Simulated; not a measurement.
# Diffusion barrier of Li in Bi2Se3, part 3 of 4

Aim: the barrier when interstitial Li hops to an equivalent place in Bi2Se3, in a supercell of 35 host sites. The ends are relaxed and joined by a climbing-image nudged elastic band.

DFT LDA, scalar-relativistic, plane waves, PAW.

### 10 More of the same log: Li interstitial, charge +0, atoms relaxed

Output, continued:

```text
  k-point 2: bands = ["-38.1232", "-38.1232", "-38.1231", "-38.1219", "-38.1218", "-38.1218", "-38.1201", "-38.1200", "-38.1200", "-38.1196", "-38.1196", "-38.1196", "-38.1143", "-38.1142", "-38.1141", "-38.1140", "-38.1139", "-38.1139", "-38.1139", "-38.1139", "-38.1138", "-38.1136", "-38.1135", "-38.1135", "-38.1113", "-38.1112", "-38.1111", "-38.1110", "-38.1109", "-38.1109", "-38.1019", "-38.1019", "-38.1017", "-38.1017", "-38.0973", "-38.0972", "-38.0970", "-38.0970", "-38.0945", "-38.0943", "-38.0516", "-38.0515", "-38.0515", "-38.0515", "-38.0515", "-38.0514", "-38.0508", "-38.0507", "-38.0507", "-38.0506", "-38.0506", "-38.0506", "-38.0439", "-38.0439", "-38.0438", "-38.0437", "-38.0436", "-38.0435", "-38.0433", "-38.0432", "-38.0431", "-38.0429", "-38.0428", "-38.0425", "-38.0368", "-38.0367", "-38.0367", "-38.0366", "-38.0366", "-38.0366", "-38.0358", "-38.0357", "-38.0356", "-38.0353", "-38.0353", "-38.0351", "-38.0287", "-38.0285", "-38.0284", "-38.0282", "-38.0280", "-38.0280", "-38.0259", "-38.0258", "-38.0257", "-38.0256", "-38.0255", "-38.0255", "-38.0251", "-38.0209", "-38.0208", "-38.0208", "-38.0208", "-38.0207", "-38.0207", "-38.0185", "-38.0184", "-38.0184", "-38.0183", "-38.0183", "-38.0183", "-38.0167", "-38.0167", "-37.9833", "-37.9833", "-35.4012", "-13.4803", "-13.4761", "-13.4748", "-13.4730", "-13.4693", "-13.4667", "-13.4660", "-13.4649", "-13.4627", "-13.4622", "-13.4578", "-13.4572", "-13.4550", "-13.4536", "-13.4520", "-13.4505", "-13.4478", "-13.4470", "-13.4465", "-13.4461", "-13.4447", "-13.4442", "-13.4420", "-13.4406", "-13.4401", "-13.4388", "-13.4379", "-13.4364", "-13.4347", "-13.4327", "-13.4314", "-13.4309", "-13.4300", "-13.4293", "-13.4287", "-13.4281", "-13.4272", "-13.4266", "-13.4258", "-13.4250", "-13.4210", "-13.4204", "-13.4194", "-13.4190", "-13.4188", "-13.4181", "-13.4168", "-13.4158", "-13.4149", "-13.4145", "-13.4137", "-13.4128", "-13.4119", "-13.4119", "-13.4108", "-13.4098", "-13.4095", "-13.4090", "-13.4079", "-13.4070", "-13.4063", "-13.4056", "-13.4043", "-13.4029", "-13.4007", "-13.4002", "-13.3973", "-13.3966", "-13.3951", "-13.3942", "-5.0984", "-4.6310", "-4.2726", "-4.1463", "-4.1223", "-4.0319", "-3.8981", "-3.8702", "-3.5669", "-3.5412", "-3.4785", "-3.3678", "-3.2686", "-3.2256", "-3.1951", "-3.1558", "-3.0880", "-3.0376", "-2.9659", "-2.9405", "-2.9215", "-1.4644", "-1.3442", "-1.2887", "-1.2057", "-1.1949", "-0.9488", "-0.9180", "-0.8950", "-0.6672", "-0.4648", "-0.4146", "-0.2861", "0.0790", "0.5587", "3.8372", "4.2014", "4.3341", "4.5376", "4.6180", "4.6794", "5.0181", "5.0885", "5.1330", "5.1622", "5.3255", "5.3736", "5.4885", "5.5183", "5.5799", "5.7131", "5.7600", "5.8125", "5.8271", "5.8664", "6.0526", "6.0924", "6.1228", "6.1732", "6.2036", "6.2651", "6.4462", "6.4755", "6.5104", "6.5399", "6.6015", "6.6104", "6.6852", "6.7207", "6.7749", "6.7933", "6.9235", "7.1619", "7.3046", "7.4542", "7.5812", "7.6967", "7.7410", "7.7810", "7.8877", "7.9242", "8.0444", "8.1460", "8.1548", "8.2119", "8.2738", "8.2876", "8.3446", "8.4540", "8.4940", "8.5325", "8.6939", "8.7383", "8.7628", "8.8373", "8.9018", "8.9555", "8.9988", "10.4207", "10.4708", "10.4990", "10.8132", "11.0488", "11.0883", "11.0957", "11.2140", "11.2840", "11.3080", "11.3400", "11.3773", "11.4307", "11.4477", "11.4750", "11.5364", "11.6199", "11.8462", "11.9476", "11.9931", "12.1710", "12.1863", "12.2328", "12.2795", "12.4402", "12.4839", "12.5663", "12.6747", "13.0844", "13.1977", "13.2601", "13.3285", "13.3566", "13.3944", "13.4977", "13.5802", "13.6732", "13.7041", "13.7352", "13.8365", "14.0366", "14.1118", "14.1885", "14.2108", "14.3271", "14.3667", "14.5131", "14.6426", "14.8394", "15.1744", "15.3229", "15.3447", "15.3851", "15.4927", "15.7542", "15.7714"]
[... 1 line left out ...]
--- Relaxed structure (6 steps of the walk, 6 accepted, 0 SCFs on fresh bases) ---
  F+E_penalty+E_count = -282465.98907290 eV   max|allowed force component| = 2.138e-3 eV/Å
  atoms:
    - { symbol: Bi, position: [0.028066451927273084, 0.45758523704484244, 0.20454143108971934] }
    - { symbol: Bi, position: [0.4575270016699166, 0.3092570907995563, 0.20450301060874546] }
    - { symbol: Bi, position: [0.8801311187764597, 0.16819812182450605, 0.20561193522372007] }
    - { symbol: Bi, position: [0.3092075007665861, 0.028108667571357562, 0.2045208832328982] }
    - { symbol: Bi, position: [0.7454232902982174, 0.8801852150393848, 0.20559530681703636] }
    - { symbol: Bi, position: [0.16812347208805806, 0.7455170270328646, 0.20558125343122663] }
    - { symbol: Bi, position: [0.6084230852690699, 0.6084635038916777, 0.17403493381386131] }
    - { symbol: Bi, position: [0.8313789829288237, 0.2541686602515966, 0.7944165245443389] }
    - { symbol: Bi, position: [0.2540829955871479, 0.11945106793352384, 0.7944414813253268] }
    - { symbol: Bi, position: [0.6903651874756354, 0.9714965133809607, 0.795502782924027] }
    - { symbol: Bi, position: [0.1193984275847475, 0.8314543899608556, 0.7944343249524957] }
    - { symbol: Bi, position: [0.5420042565454233, 0.6903917661100073, 0.7954886448230762] }
    - { symbol: Bi, position: [0.9714804405310032, 0.5420553766204538, 0.7955116392804099] }
    - { symbol: Bi, position: [0.3911114735941976, 0.3911503410027662, 0.8259681909120532] }
    - { symbol: Se, position: [0.42497335640542244, 0.8629439516627511, 0.9959894131764477] }
    - { symbol: Se, position: [0.8628919636161729, 0.7154943689791798, -0.004012871345046164] }
    - { symbol: Se, position: [0.28407868618867765, 0.5746119145747964, 0.00401606381921209] }
    - { symbol: Se, position: [0.7154382222356495, 0.42502901579092106, -0.004013996625393186] }
    - { symbol: Se, position: [0.13663271977905309, 0.2841409441028997, 0.0040220185087715965] }
    - { symbol: Se, position: [0.5745469180214161, 0.13669257601892443, 0.004016809961101401] }
    - { symbol: Se, position: [0.9997308630460011, 0.9998435210188388, 3.834731515322076e-6] }
    - { symbol: Se, position: [0.22050769975704537, 0.6405082178220288, 0.6375549458772597] }
    - { symbol: Se, position: [0.6404175615335247, 0.5008460055793503, 0.637549274488125] }
    - { symbol: Se, position: [0.07454273283177937, 0.3628916612913968, 0.6263033987637776] }
    - { symbol: Se, position: [0.5008085963926363, 0.22053466425481907, 0.6375712707630974] }
    - { symbol: Se, position: [0.935631506551065, 0.07460046585836788, 0.6263016104979842] }
    - { symbol: Se, position: [0.36284011040246844, 0.9356941390548412, 0.6262882284932137] }
    - { symbol: Se, position: [0.7902358554991461, 0.7902759760726237, 0.628615001896674] }
    - { symbol: Se, position: [0.636701945541587, 0.06396326074117602, 0.37370368544487426] }
    - { symbol: Se, position: [0.06391129202942805, 0.9250406216791008, 0.3737289358072297] }
    - { symbol: Se, position: [0.4987375141536568, 0.7790453597226359, 0.36246336251349864] }
    - { symbol: Se, position: [0.9249769610847612, 0.6367576279054677, 0.3737260616597437] }
    - { symbol: Se, position: [0.3590824835752578, 0.49879118908909853, 0.3624344387325858] }
    - { symbol: Se, position: [0.77901067947488, 0.3591575528998933, 0.36245912370833305] }
    - { symbol: Se, position: [0.2092985483321207, 0.20935887197677916, 0.3714073320984265] }
    - { symbol: Li, position: [0.4997318942056914, 0.499781548439759, 0.5000016430496325] }
```

Run time: 9.8 min. Hardware: 8 threads of Intel Xeon at 2.70GHz, shared host; peak memory 11 GiB.

The steps of the relaxation:

```tsv
step	energy from step 1 (eV/cell)	largest force component (eV/Å)
1	0.0000	1.1144
2	-0.2248	0.2786
3	-0.2998	0.0746
4	-0.3090	0.0388
5	-0.3098	0.0204
6	-0.3103	0.0021
```

Step 1 is the start.

The largest move, 0.28 Å, is shared by several atoms, Bi14 among them.

For the maps the cell is shifted so that the defect's site lies at its middle.

Density in a lattice plane of the grid's cell (edges 10.86 and 11.23 Å, at 0.499 of the third edge), which holds Se and Li.

Ten even steps from '0' (0.03 e/Å³) to '9' (30.24 e/Å³):
```
000000000000000000000000
000000000000000000000000
000000000000000000000001
100000000000000000000001
000000000000000000000000
000000000000000000000000
000000000000001940000000
000000000000000130000000
000000000000000000000000
000000000000200000000000
000000000000000000000000
000000003100000000000000
000000004910000000000000
000000000000000000000000
000000000000000000000000
110000000000000000000000
010000000000000000000000
000000000000000000000000
000000000000000000000000
000000000000000000000000
```
Columns run along the first of these edges and rows up along the second, over one cell in 24 and 20 even steps from the bottom left corner. Atoms in the plane (fractional): Se at (0.64, 0.64), Se at (0.36, 0.36), Li at (0.50, 0.50).

ELF in the same plane.

Ten even steps from '0' (0.02) to '9' (0.98):
```
100001367763004787762222
320000123431001367763344
342001233320000114542342
133112234431232100000242
344224433332466641000124
333225653222577676200012
542113565311476137610024
665200234200168657740014
466300000004306888740001
123201454206960245410232
410004788860330010000366
641004775686100343200256
542001674167411356531124
321000267677522235652233
342100014666423333442243
124210000122113443221133
324324541100002333210024
344336776310013432100002
122226778740036776310000
000014777762026777741000
```
Columns run along the first of these edges and rows up along the second, over one cell in 24 and 20 even steps from the bottom left corner. Atoms in the plane (fractional): Se at (0.64, 0.64), Se at (0.36, 0.36), Li at (0.50, 0.50).

Both are smooth fields of the valence electrons: close to the nuclei they are not physical.

The highest ELF values outside the cores: 0.85 beside Se, off the lines to its neighbours, 0.8 Å from Se; 0.84 in the shell around Se, 0.8 Å from Se.

### 11 Changed: n_extra_bands 2

The input, input.yaml:

```yaml
crystal:
  lattice:
    - [-8.2070747819, 7.1075352519, -1.2e-09]
    - [-10.2588434774, -3.5537676259, 6.0e-10]
    - [-6.1553060864, 1.1845892102, 9.3130287358]
  atoms:
    - { symbol: Bi, position: [0.0280664519, 0.457585237, 0.2045414311] }
    - { symbol: Bi, position: [0.4575270017, 0.3092570908, 0.2045030106] }
    - { symbol: Bi, position: [0.8801311188, 0.1681981218, 0.2056119352] }
    - { symbol: Bi, position: [0.3092075008, 0.0281086676, 0.2045208832] }
    - { symbol: Bi, position: [0.7454232903, 0.880185215, 0.2055953068] }
    - { symbol: Bi, position: [0.1681234721, 0.745517027, 0.2055812534] }
    - { symbol: Bi, position: [0.6084230853, 0.6084635039, 0.1740349338] }
    - { symbol: Bi, position: [0.8313789829, 0.2541686603, 0.7944165245] }
    - { symbol: Bi, position: [0.2540829956, 0.1194510679, 0.7944414813] }
    - { symbol: Bi, position: [0.6903651875, 0.9714965134, 0.7955027829] }
    - { symbol: Bi, position: [0.1193984276, 0.83145439, 0.794434325] }
    - { symbol: Bi, position: [0.5420042565, 0.6903917661, 0.7954886448] }
    - { symbol: Bi, position: [0.9714804405, 0.5420553766, 0.7955116393] }
    - { symbol: Bi, position: [0.3911114736, 0.391150341, 0.8259681909] }
    - { symbol: Se, position: [0.4249733564, 0.8629439517, 0.9959894132] }
    - { symbol: Se, position: [0.8628919636, 0.715494369, -0.0040128713] }
    - { symbol: Se, position: [0.2840786862, 0.5746119146, 0.0040160638] }
    - { symbol: Se, position: [0.7154382222, 0.4250290158, -0.0040139966] }
    - { symbol: Se, position: [0.1366327198, 0.2841409441, 0.0040220185] }
    - { symbol: Se, position: [0.574546918, 0.136692576, 0.00401681] }
    - { symbol: Se, position: [0.999730863, 0.999843521, 3.8347e-06] }
    - { symbol: Se, position: [0.2205076998, 0.6405082178, 0.6375549459] }
    - { symbol: Se, position: [0.6404175615, 0.5008460056, 0.6375492745] }
    - { symbol: Se, position: [0.0745427328, 0.3628916613, 0.6263033988] }
    - { symbol: Se, position: [0.5008085964, 0.2205346643, 0.6375712708] }
    - { symbol: Se, position: [0.9356315066, 0.0746004659, 0.6263016105] }
    - { symbol: Se, position: [0.3628401104, 0.9356941391, 0.6262882285] }
    - { symbol: Se, position: [0.7902358555, 0.7902759761, 0.6286150019] }
    - { symbol: Se, position: [0.6367019455, 0.0639632607, 0.3737036854] }
    - { symbol: Se, position: [0.063911292, 0.9250406217, 0.3737289358] }
    - { symbol: Se, position: [0.4987375142, 0.7790453597, 0.3624633625] }
    - { symbol: Se, position: [0.9249769611, 0.6367576279, 0.3737260617] }
    - { symbol: Se, position: [0.3590824836, 0.4987911891, 0.3624344387] }
    - { symbol: Se, position: [0.7790106795, 0.3591575529, 0.3624591237] }
    - { symbol: Se, position: [0.2092985483, 0.209358872, 0.3714073321] }
    - { symbol: Li, position: [0.4997318942, 0.4997815484, 0.500001643] }
basis:
  ecutwfc: 420
  xc_grid: 2
kpoints:
  mp_grid: { grid: [3, 3, 3], shift: [0.0, 0.0, 0.0] }
hamiltonian:
  xc: lda
scf:
  occupations: { method: gaussian, width: 0.1 }
  n_extra_bands: 2
output:
  forces: true
  eigenvalues: true
```

On the command line:

```
> dft run input.yaml --threads 8 --pin off --max-ram 20480MiB --backend cpu --events-out ev --progress --plain --runs-dir out
```

The program printed, shortened:

```text
Warning: RAYON_NUM_THREADS=8 ignored (pool sized by the plan → 8); use --threads N
scf.n_extra_bands = 2 over 275 filled bands (N_el = 549.0): the run solves 277 bands
[...]
Pseudopotentials: kind: paw
Pseudopotential: Bi, paw, valence charge 15, recommended cutoff 420 eV (normal), Bi.paw
Pseudopotential: Se, paw, valence charge 16, recommended cutoff 420 eV (normal), Se.paw
Pseudopotential: Li, paw, valence charge 3, recommended cutoff 420 eV (normal), Li.paw
[...]
  atom   1  Bi     0.00028997    -0.00021977     0.00010949
  atom   2  Bi     0.00028038     0.00057891     0.00068040
  atom   3  Bi     0.00040516     0.00023270    -0.00015613
  atom   4  Bi     0.00032352    -0.00042004     0.00086508
  atom   5  Bi    -0.00040404     0.00027705     0.00029729
  atom   6  Bi    -0.00012225     0.00000189     0.00032649
  atom   7  Bi    -0.00015380    -0.00027593     0.00196564
  atom   8  Bi     0.00027982     0.00040747    -0.00063373
[...]
--- Band table (eV; the first three rows and the last of 14) ---
[...]
```

It took 74 s on 8 threads of Intel Xeon at 2.70GHz, shared host; peak memory 11 GiB.

```tsv
run	ending	energy change	gap (eV)	force (eV/Å)	cycles	time
step 8	converged	0	0.00	0.00	-	9.8 min
variant	converged	0.0 meV/atom	0.00	0.00	8	74 s
```

With the changed band count the energy agrees within 0.5 meV/atom.

### 12 Nudged elastic band, a jump of 4.10 Å

The first end is the relaxed cell above; the second is its image under a symmetry operation of the host.

The input, input.yaml:

```yaml
crystal:
  lattice:
    - [-8.2070747819, 7.1075352519, -1.2e-09]
    - [-10.2588434774, -3.5537676259, 6.0e-10]
    - [-6.1553060864, 1.1845892102, 9.3130287358]
  atoms:
    - { symbol: Bi, position: [0.0283355889, 0.457741716, 0.2045375964] }
    - { symbol: Bi, position: [0.4577961386, 0.3094135698, 0.2044991759] }
    - { symbol: Bi, position: [0.8804002557, 0.1683546008, 0.2056081005] }
    - { symbol: Bi, position: [0.3094766377, 0.0282651466, 0.2045170485] }
    - { symbol: Bi, position: [0.7456924273, 0.880341694, 0.2055914721] }
    - { symbol: Bi, position: [0.168392609, 0.745673506, 0.2055774187] }
    - { symbol: Bi, position: [0.6086922222, 0.6086199829, 0.1740310991] }
    - { symbol: Bi, position: [0.8316481199, 0.2543251392, 0.7944126898] }
    - { symbol: Bi, position: [0.2543521325, 0.1196075469, 0.7944376466] }
    - { symbol: Bi, position: [0.6906343244, 0.9716529924, 0.7954989482] }
    - { symbol: Bi, position: [0.1196675645, 0.8316108689, 0.7944304902] }
    - { symbol: Bi, position: [0.5422733935, 0.6905482451, 0.7954848101] }
    - { symbol: Bi, position: [0.9717495775, 0.5422118556, 0.7955078045] }
    - { symbol: Bi, position: [0.3913806105, 0.39130682, 0.8259643562] }
    - { symbol: Se, position: [0.4252424934, 0.8631004306, 0.9959855784] }
    - { symbol: Se, position: [0.8631611006, 0.715650848, -0.0040167061] }
    - { symbol: Se, position: [0.2843478231, 0.5747683936, 0.0040122291] }
    - { symbol: Se, position: [0.7157073592, 0.4251854948, -0.0040178314] }
    - { symbol: Se, position: [0.1369018567, 0.2842974231, 0.0040181838] }
    - { symbol: Se, position: [0.574816055, 0.136849055, 0.0040129752] }
    - { symbol: Se, position: [1.0, 1.0, 0.0] }
    - { symbol: Se, position: [0.2207768367, 0.6406646968, 0.6375511111] }
    - { symbol: Se, position: [0.6406866985, 0.5010024846, 0.6375454398] }
    - { symbol: Se, position: [0.0748118698, 0.3630481403, 0.626299564] }
    - { symbol: Se, position: [0.5010777333, 0.2206911432, 0.637567436] }
    - { symbol: Se, position: [0.9359006435, 0.0747569448, 0.6262977758] }
    - { symbol: Se, position: [0.3631092474, 0.935850618, 0.6262843938] }
    - { symbol: Se, position: [0.7905049925, 0.7904324551, 0.6286111672] }
    - { symbol: Se, position: [0.6369710825, 0.0641197397, 0.3736998507] }
    - { symbol: Se, position: [0.064180429, 0.9251971007, 0.3737251011] }
    - { symbol: Se, position: [0.4990066511, 0.7792018387, 0.3624595278] }
    - { symbol: Se, position: [0.925246098, 0.6369141069, 0.3737222269] }
    - { symbol: Se, position: [0.3593516205, 0.4989476681, 0.362430604] }
    - { symbol: Se, position: [0.7792798164, 0.3593140319, 0.362455289] }
    - { symbol: Se, position: [0.2095676853, 0.209515351, 0.3714034974] }
    - { symbol: Li, position: [0.5000010312, 0.4999380274, 0.4999978083] }
basis:
  ecutwfc: 420
  xc_grid: 2
kpoints:
  mp_grid: { grid: [3, 3, 3], shift: [0.0, 0.0, 0.0] }
hamiltonian:
  xc: lda
scf:
  occupations: { method: gaussian, width: 0.1 }
output:
  forces: true
neb:
  images: 5
  f_tol: 0.05
  max_iterations: 70
  order_check: false
  final_atoms:
    - { symbol: Bi, position: [0.0292247101, 0.4522707126, 0.2044991759] }
    - { symbol: Bi, position: [0.4518288272, 0.3112117437, 0.2056081005] }
    - { symbol: Bi, position: [0.8809052091, 0.1711222894, 0.2045170485] }
    - { symbol: Bi, position: [0.3171209987, 0.0231988369, 0.2055914721] }
    - { symbol: Bi, position: [0.7398211805, 0.8885306489, 0.2055774187] }
    - { symbol: Bi, position: [0.1801207937, 0.7514771257, 0.1740310991] }
    - { symbol: Bi, position: [0.5997641603, 0.6005988589, 0.2045375964] }
    - { symbol: Bi, position: [0.825780704, 0.2624646898, 0.7944376466] }
    - { symbol: Bi, position: [0.2620628959, 0.1145101352, 0.7954989482] }
    - { symbol: Bi, position: [0.691096136, 0.9744680118, 0.7944304902] }
    - { symbol: Bi, position: [0.1137019649, 0.8334053879, 0.7954848101] }
    - { symbol: Bi, position: [0.5431781489, 0.6850689985, 0.7955078045] }
    - { symbol: Bi, position: [0.962809182, 0.5341639628, 0.8259643562] }
    - { symbol: Bi, position: [0.4030766913, 0.3971822821, 0.7944126898] }
    - { symbol: Se, position: [0.434589672, 0.8585079908, 0.9959832939] }
    - { symbol: Se, position: [0.8557763946, 0.7176255364, 0.0040122291] }
    - { symbol: Se, position: [0.2871359306, 0.5680426376, -0.0040178314] }
    - { symbol: Se, position: [0.7083304282, 0.4271545659, 0.0040181838] }
    - { symbol: Se, position: [0.1462446264, 0.2797061979, 0.0040129752] }
    - { symbol: Se, position: [0.5714285714, 0.1428571429, 0.0] }
    - { symbol: Se, position: [0.9966710648, 1.0059575735, -0.0040144216] }
    - { symbol: Se, position: [0.2121152699, 0.6438596274, 0.6375454398] }
    - { symbol: Se, position: [0.6462404412, 0.5059052831, 0.626299564] }
    - { symbol: Se, position: [0.0725063048, 0.3635482861, 0.637567436] }
    - { symbol: Se, position: [0.5073292149, 0.2176140877, 0.6262977758] }
    - { symbol: Se, position: [0.9345378188, 0.0787077609, 0.6262843938] }
    - { symbol: Se, position: [0.3619335639, 0.9332895979, 0.6286111672] }
    - { symbol: Se, position: [0.7922054081, 0.7835218397, 0.6375511111] }
    - { symbol: Se, position: [0.6356090004, 0.0680542435, 0.3737251011] }
    - { symbol: Se, position: [0.0704352225, 0.9220589816, 0.3624595278] }
    - { symbol: Se, position: [0.4966746695, 0.7797712497, 0.3737222269] }
    - { symbol: Se, position: [0.930780192, 0.6418048109, 0.362430604] }
    - { symbol: Se, position: [0.3507083879, 0.5021711747, 0.362455289] }
    - { symbol: Se, position: [0.7809962567, 0.3523724938, 0.3714034974] }
    - { symbol: Se, position: [0.2083996539, 0.2069768826, 0.3736998507] }
    - { symbol: Li, position: [0.0714296026, 0.6427951703, 0.4999978083] }
```

On the command line:

```
> dft run input.yaml --threads 8 --pin off --max-ram 20480MiB --backend cpu --events-out ev --progress --plain --runs-dir out
```

The program printed, shortened:

```text
Warning: neb: disabling space-group detection — the band's intermediate images generally break the endpoint symmetry, so no spatial operation reduces the k-mesh or symmetrises the density, except that a semilocal band can use its path's symmetry ahead of convergence; time reversal is [...]
Warning: RAYON_NUM_THREADS=8 ignored (pool sized by the plan → 8); use --threads N
[...]
Pseudopotentials: kind: paw
Pseudopotential: Bi, paw, valence charge 15, recommended cutoff 420 eV (normal), Bi.paw
Pseudopotential: Se, paw, valence charge 16, recommended cutoff 420 eV (normal), Se.paw
[...]
k-points: 14 of 27 (time reversal used)
[...]
SCF iter   1: F=—  HF=-282466.060148 eV  |F-HF|=—  |Δ(HF+E_count)|=         —  Δρ=4.82e-3  dr2=3.04e-1  ethr=1.77e-3  ⟨swp⟩=5.4  Hψ=17312  notcnv=0  defer=123
[...]
NSCF: frozen V_eff on 14 k-points
NEB image 6
[...]
NSCF: frozen V_eff on 14 k-points
NEB end point (image 0): max|allowed force component| = 2.138e-3 eV/Å (the criterion of neb.relax_end_points is 1.000e-2)
NEB end point (image 6): max|allowed force component| = 2.138e-3 eV/Å (the criterion of neb.relax_end_points is 1.000e-2)
NEB image 1
[...]
NEB image 2
[...]
NEB image 3
[...]
SCF iter   3: F=—  HF=-282461.944324 eV  |F-HF|=—  |Δ(HF+E_count)|=   5.88e-2  Δρ=1.61e-3  dr2=1.43e-1  ethr=6.32e-5  ⟨swp⟩=2.0  Hψ=6492  notcnv=0  defer=631
```

(Part 3 of 4 ends here.)
